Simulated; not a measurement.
# ScCuO2: structure and electronic properties, part 2 of 3

This session takes ScCuO2 and sets out to find the equilibrium cell and compute bands, density of states and charges.

DFT LDA, scalar-relativistic, plane waves, PAW.

## Step 4: Relaxing cell and atoms

input.yaml reads:

```yaml
crystal:
  lattice:
    - [1.5835357315, 0.9142547809, 5.5908596359]
    - [-1.5835357315, 0.9142547809, 5.5908596359]
    - [0.0, -1.8285095617, 5.5908596359]
  atoms:
    - { symbol: Sc, position: [0.5, 0.5, 0.5] }
    - { symbol: Cu, position: [0.0, 0.0, 0.0] }
    - { symbol: O, position: [0.106738187, 0.106738187, 0.106738187] }
    - { symbol: O, position: [0.893261813, 0.893261813, 0.893261813] }
basis:
  ecutwfc: 420
kpoints:
  mp_grid: { grid: [12, 12, 12] }
hamiltonian:
  xc: lda
scf:
  occupations: { method: gaussian, width: 0.02 }
output:
  forces: true
  stress: true
  eigenvalues: true
relax:
  adjacent_minimum: "off"
  f_tol: 0.005
  max_steps: 80
  cell: { stress_tol: 0.05 }
```

On the command line:

```sh
dft run input.yaml --threads 1 --pin off --max-ram 2560MiB --backend cpu --events-out ev --progress --plain --runs-dir out
```

Output:

```text
Warning: RAYON_NUM_THREADS=1 ignored (pool sized by the plan → 1); use --threads N
basis.fft_grid_basis auto: the FFT boxes are laid along the combinations [[1, 0, -1], [0, 1, -1], [0, 0, 1]] of the cell's own vectors, 3.167, 3.167 and 5.882 Å long. The dense box has 24×24×40 points. Along the cell's own vectors, as sized, it would have 40×40×40, 2.78 times as many. Of the 12 symmetry operations that the crystal satisfies within crystal.symmetry.tolerance (time reversal apart; of a slab, those that keep its plane) the dense box along the cell's own vectors carries 12, and the one as laid loses 8 of those. basis.fft_grid_basis: typed keeps the cell's own vectors: state it where this run's energies or levels are differenced outside the engine with another run's, or held beside a run that keeps those vectors.
Engine: dft, aarch64-unknown-linux-gnu
Pseudopotentials: kind: paw
Pseudopotential: Sc, paw, valence charge 11, recommended cutoff 420 eV (normal), Sc.paw
Pseudopotential: Cu, paw, valence charge 19, recommended cutoff 420 eV (normal), Cu.paw
Pseudopotential: O, paw, valence charge 6, recommended cutoff 420 eV (normal), O.paw
Functional definition: SPW92
  exchange = slater_x
  correlation = pw_c
Crystal: 4 atoms, lattice volume = 48.565 Å³
Basis set: ecut = 420 eV, 961 PW (Γ), FFT grids on a1−a3, a2−a3, a3
Bands: 26, of which v1, the nominal top of the filled ones, is band 21 counted from 1 (20 counted from 0)
Symmetry: 12 space group operations
Space group: R-3m (ITA 166), of the structure as read, at distance tolerance 3.6e-5 Å
k-points: 189 of 1728
Non-local potential: Sc, projectors of the file, l = 0: 3, l = 1: 2, l = 2: 3, l = 3: 1
Non-local potential: Cu, projectors of the file, l = 0: 3, l = 1: 2, l = 2: 3, l = 3: 1
Non-local potential: O, projectors of the file, l = 0: 2, l = 1: 2, l = 2: 1
PAW form: soft (Blöchl's): semilocal exchange-correlation on the pseudo side does not see the compensation charge
PAW frozen core: Sc, regenerated for the run's functional, and the local potential with it (the file was generated under x = pbe(κ = 0.804, μ = 0.2195149727645171), c = pbe(β = 0.06672455060314922))
PAW frozen core: Cu, regenerated for the run's functional, and the local potential with it (the file was generated under x = pbe(κ = 0.804, μ = 0.2195149727645171), c = pbe(β = 0.06672455060314922))
PAW frozen core: O, regenerated for the run's functional, and the local potential with it (the file was generated under x = pbe(κ = 0.804, μ = 0.2195149727645171), c = pbe(β = 0.06672455060314922))
PAW one-centre angular grid: Sc, 590 points (default); XC on 64 Gauss nodes
PAW one-centre angular grid: Cu, 590 points (default); XC on 64 Gauss nodes
PAW one-centre angular grid: O, 110 points (default); XC on 64 Gauss nodes
Initial density: superposition of atomic densities (neutral atoms: chi_scale 0, normalization atom), corrected by the library's trained network
Initial wavefunctions: pseudopotential atomic-orbital guess
Functional: x = slater, c = lda
SCF iter   1: F=—  HF=-9760.019142 eV  |F-HF|=—  |Δ(HF+E_count)|=         —  Δρ=2.04e-2  dr2=1.51e-1  ethr=1.77e-3  ⟨swp⟩=5.2  Hψ=17715  notcnv=0
preconditioner: auto → none  [insulator: Δε(μ)=2.037 eV  Ē_g=13.484 eV  σ=0.020 eV  W_gap=1.00  n_scr=16 (ndim 8)  ℏωp=30.1 eV  f_vac=0.012  D(μ)=0.00/eV (n_scr^D=0)  ε∞_Penn≈6.0]
SCF iter   2: F=—  HF=-9760.020832 eV  |F-HF|=—  |Δ(HF+E_count)|=   1.69e-3  Δρ=2.14e-2  dr2=1.62e-1  ethr=3.60e-4  ⟨swp⟩=2.0  Hψ=9632  notcnv=0  defer=189
SCF iter   3: F=—  HF=-9759.983999 eV  |F-HF|=—  |Δ(HF+E_count)|=   3.68e-2  Δρ=5.63e-3  dr2=8.51e-3  ethr=3.60e-4  ⟨swp⟩=2.0  Hψ=7495  notcnv=0  defer=189
SCF iter   4: F=—  HF=-9759.982562 eV  |F-HF|=—  |Δ(HF+E_count)|=   1.44e-3  Δρ=2.01e-3  dr2=7.47e-4  ethr=2.03e-5  ⟨swp⟩=2.0  Hψ=7877  notcnv=0  defer=189
SCF iter   5: F=—  HF=-9759.982351 eV  |F-HF|=—  |Δ(HF+E_count)|=   2.11e-4  Δρ=5.26e-4  dr2=7.51e-5  ethr=1.78e-6  ⟨swp⟩=2.0  Hψ=8692  notcnv=0  defer=189
SCF iter   6: F=—  HF=-9759.982330 eV  |F-HF|=—  |Δ(HF+E_count)|=   2.10e-5  Δρ=4.82e-5  dr2=6.03e-7  ethr=1.79e-7  ⟨swp⟩=2.0  Hψ=5682  notcnv=0  defer=189
SCF iter   7: F=-9759.982330 eV  HF=-9759.982330 eV  |F-HF|=9.66e-9  |Δ(HF+E_count)|=   1.81e-7  Δρ=7.85e-6  dr2=1.74e-8  ethr=2.38e-10  ⟨swp⟩=7.9  Hψ=21294  notcnv=0
SCF 1 converged in 7 iterations: F = -9759.982330 eV  dr2 = 1.74e-8
relax step   1: F+E_penalty+E_count = -9759.98233021 eV  Δ(F+E_penalty+E_count) = +0.000e0 eV  max|allowed force component| = 2.718e-2 eV/Å  Δτ_max = 0.0000 Å  P = -0.183 GPa  Ω = 48.565 Å³  (7 SCF iters, dr2 threshold 1.00e-7 eV, accepted)
Crystal: 4 atoms, lattice volume = 48.540 Å³
Initial density: handed on by an earlier stage of this run
Initial wavefunctions: those handed on with the density
iter 1 solved again at ethr=2.62e-8 eV; its pass at ethr=3.10e-3 eV (dr2=1.10e-5 eV) is discarded
SCF iter   1: F=—  HF=-9759.982481 eV  |F-HF|=—  |Δ(HF+E_count)|=         —  Δρ=1.66e-4  dr2=1.06e-5  ethr=2.62e-8  ⟨swp⟩=2.0  Hψ=24069  notcnv=0
preconditioner: auto → none  [insulator: Δε(μ)=2.177 eV  Ē_g=13.589 eV  σ=0.020 eV  W_gap=1.00  n_scr=16 (ndim 8)  ℏωp=30.1 eV  f_vac=0.008  D(μ)=0.00/eV (n_scr^D=0)  ε∞_Penn≈5.9]
iter 2 did not close the SCF: its close was put off for the readings that it lacked (scf_convergence_deferred on its scf_iter line)
SCF iter   2: F=-9759.982478 eV  HF=-9759.982479 eV  |F-HF|=3.31e-7  |Δ(HF+E_count)|=   2.05e-6  Δρ=1.52e-5  dr2=2.31e-7  ethr=2.52e-8  ⟨swp⟩=2.0  Hψ=6990  notcnv=0
iter 3 did not close the SCF: its close was put off for the readings that it lacked (scf_convergence_deferred on its scf_iter line)
SCF iter   3: F=-9759.982478 eV  HF=-9759.982478 eV  |F-HF|=1.42e-7  |Δ(HF+E_count)|=   1.22e-7  Δρ=2.35e-5  dr2=1.52e-7  ethr=5.51e-10  ⟨swp⟩=2.0  Hψ=8883  notcnv=0
iter 4 did not close the SCF: its close was put off for the readings that it lacked (scf_convergence_deferred on its scf_iter line)
SCF iter   4: F=-9759.982478 eV  HF=-9759.982478 eV  |F-HF|=4.73e-9  |Δ(HF+E_count)|=   2.96e-8  Δρ=3.40e-6  dr2=3.82e-9  ethr=3.61e-10  ⟨swp⟩=2.0  Hψ=5909  notcnv=0
iter 5 did not close the SCF: its close was put off for the readings that it lacked (scf_convergence_deferred on its scf_iter line)
SCF iter   5: F=-9759.982478 eV  HF=-9759.982478 eV  |F-HF|=3.64e-12  |Δ(HF+E_count)|=   2.31e-9  Δρ=9.95e-7  dr2=1.78e-10  ethr=9.08e-12  ⟨swp⟩=2.0  Hψ=6985  notcnv=0
SCF iter   6: F=-9759.982478 eV  HF=-9759.982478 eV  |F-HF|=0.00e0  |Δ(HF+E_count)|=  2.00e-11  Δρ=1.75e-7  dr2=7.44e-12  ethr=1.00e-12  ⟨swp⟩=1.0  Hψ=11492  notcnv=0
SCF 2 converged in 6 iterations: F = -9759.982478 eV  dr2 = 7.44e-12
relax step   2: F+E_penalty+E_count = -9759.98247843 eV  Δ(F+E_penalty+E_count) = -1.482e-4 eV  max|allowed force component| = 1.890e-2 eV/Å  Δτ_max = 0.0002 Å  P = -0.082 GPa  Ω = 48.540 Å³  energy of the carried Pulay correction = +1.075e-4 eV  (6 SCF iters, dr2 threshold 4.00e-7 eV, accepted)
Crystal: 4 atoms, lattice volume = 48.522 Å³
iter 1 solved again at ethr=2.82e-8 eV; its pass at ethr=3.10e-3 eV (dr2=1.19e-5 eV) is discarded
SCF iter   1: F=—  HF=-9759.982581 eV  |F-HF|=—  |Δ(HF+E_count)|=         —  Δρ=1.87e-4  dr2=1.14e-5  ethr=2.82e-8  ⟨swp⟩=2.0  Hψ=24016  notcnv=0
preconditioner: auto → none  [insulator: Δε(μ)=2.176 eV  Ē_g=13.591 eV  σ=0.020 eV  W_gap=1.00  n_scr=16 (ndim 8)  ℏωp=30.2 eV  f_vac=0.008  D(μ)=0.00/eV (n_scr^D=0)  ε∞_Penn≈5.9]
SCF iter   2: F=—  HF=-9759.982579 eV  |F-HF|=—  |Δ(HF+E_count)|=   2.21e-6  Δρ=2.14e-5  dr2=2.31e-7  ethr=2.72e-8  ⟨swp⟩=2.0  Hψ=6989  notcnv=0
SCF iter   3: F=—  HF=-9759.982578 eV  |F-HF|=—  |Δ(HF+E_count)|=   1.66e-7  Δρ=2.78e-5  dr2=1.95e-7  ethr=5.50e-10  ⟨swp⟩=2.0  Hψ=8883  notcnv=0
iter 4 did not close the SCF: its close was put off for the readings that it lacked (scf_convergence_deferred on its scf_iter line)
SCF iter   4: F=-9759.982578 eV  HF=-9759.982578 eV  |F-HF|=6.24e-9  |Δ(HF+E_count)|=   4.13e-8  Δρ=4.14e-6  dr2=4.52e-9  ethr=4.64e-10  ⟨swp⟩=2.0  Hψ=5969  notcnv=0
iter 5 did not close the SCF: its close was put off for the readings that it lacked (scf_convergence_deferred on its scf_iter line)
SCF iter   5: F=-9759.982578 eV  HF=-9759.982578 eV  |F-HF|=3.27e-11  |Δ(HF+E_count)|=   2.89e-9  Δρ=1.16e-6  dr2=2.13e-10  ethr=1.08e-11  ⟨swp⟩=2.0  Hψ=6989  notcnv=0
SCF iter   6: F=-9759.982578 eV  HF=-9759.982578 eV  |F-HF|=5.46e-12  |Δ(HF+E_count)|=    0.00e0  Δρ=1.62e-7  dr2=8.42e-12  ethr=1.00e-12  ⟨swp⟩=1.0  Hψ=12594  notcnv=0
SCF 3 converged in 6 iterations: F = -9759.982578 eV  dr2 = 8.42e-12
relax step   3: F+E_penalty+E_count = -9759.98257831 eV  Δ(F+E_penalty+E_count) = -9.988e-5 eV  max|allowed force component| = 1.412e-3 eV/Å  Δτ_max = 0.0003 Å  P = +0.007 GPa  Ω = 48.522 Å³  energy of the carried Pulay correction = +1.849e-4 eV  (6 SCF iters, dr2 threshold 1.46e-7 eV, accepted)
Initial wavefunctions: pseudopotential atomic-orbital guess (no wavefunctions were taken with the density)
iter 1 solved again at ethr=6.77e-8 eV; its pass at ethr=3.10e-3 eV (dr2=2.84e-5 eV) is discarded
SCF iter   1: F=—  HF=-9759.982395 eV  |F-HF|=—  |Δ(HF+E_count)|=         —  Δρ=9.31e-6  dr2=6.96e-9  ethr=6.77e-8  ⟨swp⟩=3.0  Hψ=31536  notcnv=0
preconditioner: auto → none  [insulator: Δε(μ)=2.178 eV  Ē_g=13.592 eV  σ=0.020 eV  W_gap=1.00  n_scr=16 (ndim 8)  ℏωp=30.2 eV  f_vac=0.008  D(μ)=0.00/eV (n_scr^D=0)  ε∞_Penn≈5.9]
SCF iter   2: F=—  HF=-9759.982396 eV  |F-HF|=—  |Δ(HF+E_count)|=   1.36e-6  Δρ=4.17e-6  dr2=1.61e-9  ethr=1.66e-11  ⟨swp⟩=2.4  Hψ=8607  notcnv=0
SCF iter   3: F=—  HF=-9759.982396 eV  |F-HF|=—  |Δ(HF+E_count)|=  2.33e-10  Δρ=1.70e-6  dr2=2.07e-10  ethr=3.84e-12  ⟨swp⟩=2.0  Hψ=6748  notcnv=0
SCF iter   4: F=—  HF=-9759.982396 eV  |F-HF|=—  |Δ(HF+E_count)|=  9.82e-11  Δρ=7.13e-7  dr2=1.27e-10  ethr=1.00e-12  ⟨swp⟩=2.0  Hψ=6920  notcnv=0
iter 5 did not close the SCF: its close was put off for the readings that it lacked (scf_convergence_deferred on its scf_iter line)
SCF iter   5: F=-9759.982396 eV  HF=-9759.982396 eV  |F-HF|=1.82e-12  |Δ(HF+E_count)|=  3.82e-11  Δρ=6.19e-8  dr2=1.22e-12  ethr=1.00e-12  ⟨swp⟩=2.0  Hψ=5732  notcnv=0
SCF iter   6: F=-9759.982396 eV  HF=-9759.982396 eV  |F-HF|=0.00e0  |Δ(HF+E_count)|=  1.82e-12  Δρ=1.70e-8  dr2=6.95e-14  ethr=1.00e-12  ⟨swp⟩=2.0  Hψ=13482  notcnv=0
SCF 4 converged in 6 iterations: F = -9759.982396 eV  dr2 = 6.95e-14
relax step   4: F+E_penalty+E_count = -9759.98239591 eV  Δ(F+E_penalty+E_count) = +1.824e-4 eV  max|allowed force component| = 1.434e-3 eV/Å  Δτ_max = 0.0000 Å  P = +0.001 GPa  Ω = 48.522 Å³  stress off target by 5.59e-2 GPa  SCF on the basis re-selected at this cell (its energy is not comparable with the rows above)  (6 SCF iters)
basis re-selected at this cell: Δ(F+E_penalty+E_count) = +1.824e-4 eV, ΔP = -0.006 GPa vs the last step (what re-selecting the basis moved, of the pressure what is left beyond the Pulay correction that the steps carried, after the strain that the cell walked since its last selection, with what the two solves' SCF thresholds leave and, on support functions, any second-order correction that the steps lacked; it is no measure of the basis error at this ecutwfc). This SCF's stress stands 5.59e-2 GPa from its target on what of the cell is left free (relax.cell.stress_tol is 5.00e-2 GPa) and its largest allowed force component is 1.43e-3 eV/Å (relax.f_tol is 5.00e-3 eV/Å): not within both, so this SCF does not close the relaxation
Crystal: 4 atoms, lattice volume = 48.527 Å³
iter 1 solved again at ethr=7.61e-10 eV; its pass at ethr=3.10e-3 eV (dr2=3.20e-7 eV) is discarded
SCF iter   1: F=—  HF=-9759.982371 eV  |F-HF|=—  |Δ(HF+E_count)|=         —  Δρ=3.69e-5  dr2=3.71e-7  ethr=7.61e-10  ⟨swp⟩=2.8  Hψ=24721  notcnv=0
preconditioner: auto → none  [insulator: Δε(μ)=2.179 eV  Ē_g=13.592 eV  σ=0.020 eV  W_gap=1.00  n_scr=16 (ndim 8)  ℏωp=30.2 eV  f_vac=0.008  D(μ)=0.00/eV (n_scr^D=0)  ε∞_Penn≈5.9]
SCF iter   2: F=—  HF=-9759.982371 eV  |F-HF|=—  |Δ(HF+E_count)|=   7.95e-8  Δρ=1.60e-5  dr2=3.86e-8  ethr=7.61e-10  ⟨swp⟩=2.0  Hψ=6283  notcnv=0
iter 3 did not close the SCF: its close was put off for the readings that it lacked (scf_convergence_deferred on its scf_iter line)
SCF iter   3: F=-9759.982371 eV  HF=-9759.982371 eV  |F-HF|=9.02e-10  |Δ(HF+E_count)|=   4.62e-9  Δρ=3.56e-6  dr2=2.13e-9  ethr=9.20e-11  ⟨swp⟩=2.7  Hψ=7666  notcnv=0
iter 4 did not close the SCF: its close was put off for the readings that it lacked (scf_convergence_deferred on its scf_iter line)
SCF iter   4: F=-9759.982371 eV  HF=-9759.982371 eV  |F-HF|=2.73e-10  |Δ(HF+E_count)|=  2.00e-11  Δρ=9.78e-7  dr2=2.68e-10  ethr=5.08e-12  ⟨swp⟩=2.0  Hψ=7195  notcnv=0
iter 5 did not close the SCF: its close was put off for the readings that it lacked (scf_convergence_deferred on its scf_iter line)
SCF iter   5: F=-9759.982371 eV  HF=-9759.982371 eV  |F-HF|=2.73e-11  |Δ(HF+E_count)|=  6.18e-11  Δρ=3.21e-7  dr2=2.49e-11  ethr=1.00e-12  ⟨swp⟩=2.0  Hψ=6760  notcnv=0
SCF iter   6: F=-9759.982371 eV  HF=-9759.982371 eV  |F-HF|=1.82e-12  |Δ(HF+E_count)|=  5.46e-12  Δρ=6.47e-8  dr2=7.17e-13  ethr=1.00e-12  ⟨swp⟩=1.9  Hψ=11323  notcnv=0
SCF 5 converged in 6 iterations: F = -9759.982371 eV  dr2 = 7.17e-13
relax step   5: F+E_penalty+E_count = -9759.98237054 eV  Δ(F+E_penalty+E_count) = +2.537e-5 eV  max|allowed force component| = 9.882e-4 eV/Å  Δτ_max = 0.0002 Å  P = +0.003 GPa  Ω = 48.527 Å³  energy of the carried Pulay correction = -2.819e-5 eV  (6 SCF iters, dr2 threshold 7.80e-9 eV, accepted)
iter 1 solved again at ethr=6.89e-8 eV; its pass at ethr=3.10e-3 eV (dr2=2.89e-5 eV) is discarded
SCF iter   1: F=—  HF=-9759.982391 eV  |F-HF|=—  |Δ(HF+E_count)|=         —  Δρ=2.80e-6  dr2=5.28e-10  ethr=6.89e-8  ⟨swp⟩=3.1  Hψ=31536  notcnv=0
eigensolver tolerance schedule: the retry pair's looser diagonalisation over-reported the residual by 54846.12 of it (diagonalisation noise at an unbounded share of the residual, at the tolerance the schedule requests for it); recorded, not acted on — ethr = c·dr2/N_el stays at c = 1.0e-1
SCF iter   2: F=—  HF=-9759.982393 eV  |F-HF|=—  |Δ(HF+E_count)|=   1.92e-6  Δρ=1.55e-6  dr2=2.77e-10  ethr=1.26e-12  ⟨swp⟩=3.1  Hψ=11273  notcnv=0
iter 3 did not close the SCF: its close was put off for the readings that it lacked (scf_convergence_deferred on its scf_iter line)
SCF iter   3: F=-9759.982393 eV  HF=-9759.982393 eV  |F-HF|=1.82e-12  |Δ(HF+E_count)|=  5.09e-11  Δρ=6.40e-7  dr2=3.89e-11  ethr=1.00e-12  ⟨swp⟩=2.0  Hψ=7087  notcnv=0
iter 4 did not close the SCF: its close was put off for the readings that it lacked (scf_convergence_deferred on its scf_iter line)
SCF iter   4: F=-9759.982393 eV  HF=-9759.982393 eV  |F-HF|=9.09e-12  |Δ(HF+E_count)|=  2.55e-11  Δρ=2.14e-7  dr2=1.32e-11  ethr=1.00e-12  ⟨swp⟩=1.0  Hψ=4914  notcnv=0
iter 5 did not close the SCF: its close was put off for the readings that it lacked (scf_convergence_deferred on its scf_iter line)
SCF iter   5: F=-9759.982393 eV  HF=-9759.982393 eV  |F-HF|=3.64e-12  |Δ(HF+E_count)|=  1.82e-12  Δρ=1.01e-7  dr2=2.99e-12  ethr=1.00e-12  ⟨swp⟩=1.0  Hψ=4914  notcnv=0
iter 6 did not close the SCF: its close was put off for the readings that it lacked (scf_convergence_deferred on its scf_iter line)
SCF iter   6: F=-9759.982393 eV  HF=-9759.982393 eV  |F-HF|=0.00e0  |Δ(HF+E_count)|=    0.00e0  Δρ=9.50e-9  dr2=2.39e-14  ethr=1.00e-12  ⟨swp⟩=1.0  Hψ=4914  notcnv=0
SCF iter   7: F=-9759.982393 eV  HF=-9759.982393 eV  |F-HF|=0.00e0  |Δ(HF+E_count)|=    0.00e0  Δρ=5.76e-9  dr2=1.07e-14  ethr=1.00e-12  ⟨swp⟩=1.9  Hψ=11716  notcnv=0
SCF 6 converged in 7 iterations: F = -9759.982393 eV  dr2 = 1.07e-14
relax step   6: F+E_penalty+E_count = -9759.98239314 eV  Δ(F+E_penalty+E_count) = -2.260e-5 eV  max|allowed force component| = 1.012e-3 eV/Å  Δτ_max = 0.0000 Å  P = +0.003 GPa  Ω = 48.527 Å³  stress off target by 4.28e-3 GPa  SCF on the basis re-selected at this cell (its energy is not comparable with the rows above)  (7 SCF iters)
basis re-selected at this cell: Δ(F+E_penalty+E_count) = -2.260e-5 eV, ΔP = +0.001 GPa vs the last step (what re-selecting the basis moved, of the pressure what is left beyond the Pulay correction that the steps carried, after the strain that the cell walked since its last selection, with what the two solves' SCF thresholds leave and, on support functions, any second-order correction that the steps lacked; it is no measure of the basis error at this ecutwfc). This SCF's stress stands 4.28e-3 GPa from its target on what of the cell is left free (relax.cell.stress_tol is 5.00e-2 GPa) and its largest allowed force component is 1.01e-3 eV/Å (relax.f_tol is 5.00e-3 eV/Å): within both
SCF converged after 7 iterations
Free energy (F): -9759.982393 eV
Harris-Foulkes:  -9759.982393 eV  (|F-HF|=0.00e0)
Internal energy: -9759.982393 eV  (E = F + TS)
E sigma→0 (E₀):  -9759.982393 eV
Fermi energy:    10.850275 eV
--- Per-component energies (eV) ---
  E_band       = -611.931258
  E_kinetic    = 914.723800
  E_local      = -6495.931075  (includes V_loc(G=0)·N_el)
  E_nonlocal   = 580.369443
  E_hartree    = 2733.113507
  E_xc         = -338.512227
  E_vxc        = -432.285396  (∫ρ·V_xc dr)
  E_paw        = -2798.984515  (= ΣΔE_a)
  E_vpaw       = -645.040298  (= ΣTr[D̂ρ^β])
  E_aug_tail   = 0.005259  (compensation charges beyond the density's cutoff)
  E_ewald      = -4355.715011
  E_core_change = 0.948426  (= ΣΔE_core)
  E_smearing   = -0.000000  (= −TS)
  E_closure    = -0.000000  (closes the sum)
  Σ components = -9759.982393   (vs F -9759.982393, Δ=0.00e0)
--- Forces (eV/Å), atoms counted from 1 ---
  atom   1  Sc     0.00000000     0.00000000     0.00000000
  atom   2  Cu    -0.00000000     0.00000000     0.00000000
  atom   3  O     -0.00000000    -0.00000000    -0.00101221
  atom   4  O      0.00000000     0.00000000     0.00101221
  max |Σ_I F_I| component: 9.25e-18 eV/Å
--- Stress (GPa, compression-positive) ---
        0.002763       0.000000       0.000000
        0.000000       0.002763       0.000000
        0.000000       0.000000       0.004276
  P = ⅓ Tr σ = 0.0033 GPa (0.033 kbar)
--- Band table (eV; the first three rows and the last of 189) ---
  k-point 0: bands = ["-100.7165", "-58.7746", "-58.4381", "-58.4381", "-38.2186", "-17.3555", "-16.9308", "-16.9308", "-8.8384", "-7.3484", "2.7996", "5.1000", "5.1000", "6.4915", "6.6889", "7.6058", "7.6058", "8.3716", "8.3716", "8.7868", "8.7868", "12.5233", "13.2652", "13.2652", "14.2572", "16.6625"]
  k-point 1: bands = ["-100.7165", "-58.7746", "-58.4384", "-58.4382", "-38.2131", "-17.3414", "-16.9884", "-16.9398", "-8.7561", "-7.3881", "2.8876", "4.9662", "5.1451", "6.5898", "6.6440", "7.5000", "7.5383", "8.3612", "8.4064", "8.8053", "8.8182", "12.6225", "13.2413", "13.3741", "14.2524", "16.2021"]
  k-point 2: bands = ["-100.7164", "-58.7745", "-58.4394", "-58.4384", "-38.1980", "-17.3040", "-17.1395", "-16.9643", "-8.5362", "-7.4943", "3.1315", "4.7363", "5.2691", "6.2449", "6.8007", "7.2401", "7.5668", "8.3469", "8.4935", "8.8758", "8.8998", "12.8548", "13.1933", "13.6518", "14.2232", "15.8733"]
  k-point 188: bands = ["-100.7164", "-58.7746", "-58.4381", "-58.4381", "-38.2185", "-17.3598", "-16.9308", "-16.9308", "-8.6127", "-7.6464", "4.1776", "4.6422", "5.3750", "5.3750", "6.7318", "6.7318", "6.7675", "8.3773", "8.3773", "9.5535", "9.5535", "13.2268", "13.2268", "13.7424", "14.0557", "16.0322"]
--- Relaxed structure (4 steps of the walk, 4 accepted, 2 SCFs on fresh bases) ---
  F+E_penalty+E_count = -9759.98239314 eV   max|allowed force component| = 1.012e-3 eV/Å   (the final SCF, on the basis selected at the relaxed cell)
  cell:  # Å, volume = 48.5268 Å³
    - [1.5836673383655844, 0.9143307641288394, 5.585518072771754]
    - [-1.5836673383655844, 0.9143307641288394, 5.585518072771754]
    - [2.5420242088181683e-33, -1.8286615282077272, 5.585518072779931]
  atoms:
    - { symbol: Sc, position: [0.49999999999999994, 0.49999999999999994, 0.5000000000000001] }
    - { symbol: Cu, position: [-8.080168965339053e-22, -8.08016896533918e-22, -8.080168965694883e-22] }
    - { symbol: O, position: [0.10671949986798619, 0.10671949986798619, 0.1067194998679862] }
    - { symbol: O, position: [0.8932805001320138, 0.8932805001320138, 0.8932805001320139] }
```

It took 74 s on 1 thread of Arm Neoverse V1, shared host; peak memory 0.48 GiB.

The steps of the relaxation:

```
step  E - E(step 1) (eV/cell)  largest force component (eV/Å)  pressure (GPa)  volume (Å³)
   1                   0.0000                          0.0272           -0.18        48.57
   2                  -0.0001                          0.0189           -0.08        48.54
   3                  -0.0002                          0.0014            0.01        48.52
   4                  -0.0001                          0.0014            0.00        48.52
   5                   0.0000                          0.0010            0.00        48.53
   6                  -0.0001                          0.0010            0.00        48.53
```

Step 1 is the start. Steps 4, 6 each repeat the geometry before them on a plane-wave basis chosen anew, so the energy can jump there without any move.

Lengths and angles in the start's conventional setting:

|  | before | after | change |
| --- | --- | --- | --- |
| a (Å) | 3.167 | 3.167 | 0.0 % |
| b (Å) | 3.167 | 3.167 | 0.0 % |
| c (Å) | 16.773 | 16.757 | -0.1 % |
| volume (Å³/atom) | 12.14 | 12.13 | -0.1 % |
| shortest distance (Å) | 1.790 | 1.788 | -0.1 % |
| space group (0.01 Å) | R-3m | R-3m | same |

Forces and stress were held to the start's 12 operations: a distortion of lower symmetry was not tested.

[end of part 2 of 3]
